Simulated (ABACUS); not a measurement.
# Si under changes of volume

One of the cells (20.165 Å³/atom); the others are scaled copies at fixed shape and fractional positions:

```xyz
2
Lattice="0.0000 2.7219 2.7219 2.7219 0.0000 2.7219 2.7219 2.7219 0.0000" Properties=species:S:1:pos:R:3 pbc="T T T"
Si    2.7219    2.7219    2.7219
Si    4.0828    4.0828    4.0828
```

- Program: ABACUS 3.10.1
- Functional: PBEsol
- Potentials or basis: PseudoDojo NC SR 0.4.1 PBEsol standard
- Cutoff: 490 eV
- Density cutoff: 1959 eV
- Basis: plane waves
- k mesh: 8 × 8 × 8
- Occupations: fermi-dirac, width 0.05 eV
- Spin: no spin polarisation

```csv
volume (Å³/atom),energy over the lowest point (meV/atom),pressure (GPa),gap on the mesh (eV)
18.955,?,?,?
19.358,6.68,3.4,0.45
19.761,0.80,1.3,0.49
20.165,0.00,-0.6,0.52
20.568,3.79,-2.4,0.55
20.971,11.68,-3.9,0.58
21.375,23.28,-5.3,0.61
```

Q: What does the run at 18.955 Å³/atom give?

A: Energy over the lowest point 18.20 meV/atom; pressure 5.8 GPa; gap on the mesh 0.42 eV.

Worked out: A Birch-Murnaghan fit of order 3 (a polynomial in V^(-2/3)) to the other rows has its minimum at 20.03 Å³/atom with B0 = V·E''(V) = 94 GPa and B' = 4.4. It gives 18.24 meV/atom at 18.955 Å³/atom, against the run's 18.20, and -dE/dV = 5.8 GPa, against 5.8. A straight line through the other rows of the gap, of slope 1.59 eV per unit of ln V, extrapolates to 0.42 eV, against the run's 0.42.

Energies are extrapolated to zero smearing.

A mesh can miss the band edges.

Time and hardware: 7 timed runs behind this (PBEsol equation of state; inputs of 2 atoms) needed 0.77 to 1 s of wall time each (median 0.79 s), on 4 MPI ranks of AMD EPYC 9R45 (Zen 5). Launch command: `OMP_NUM_THREADS=1 mpirun -np 4 abacus > log`. The hosts were shared with other jobs, which can slow a run.
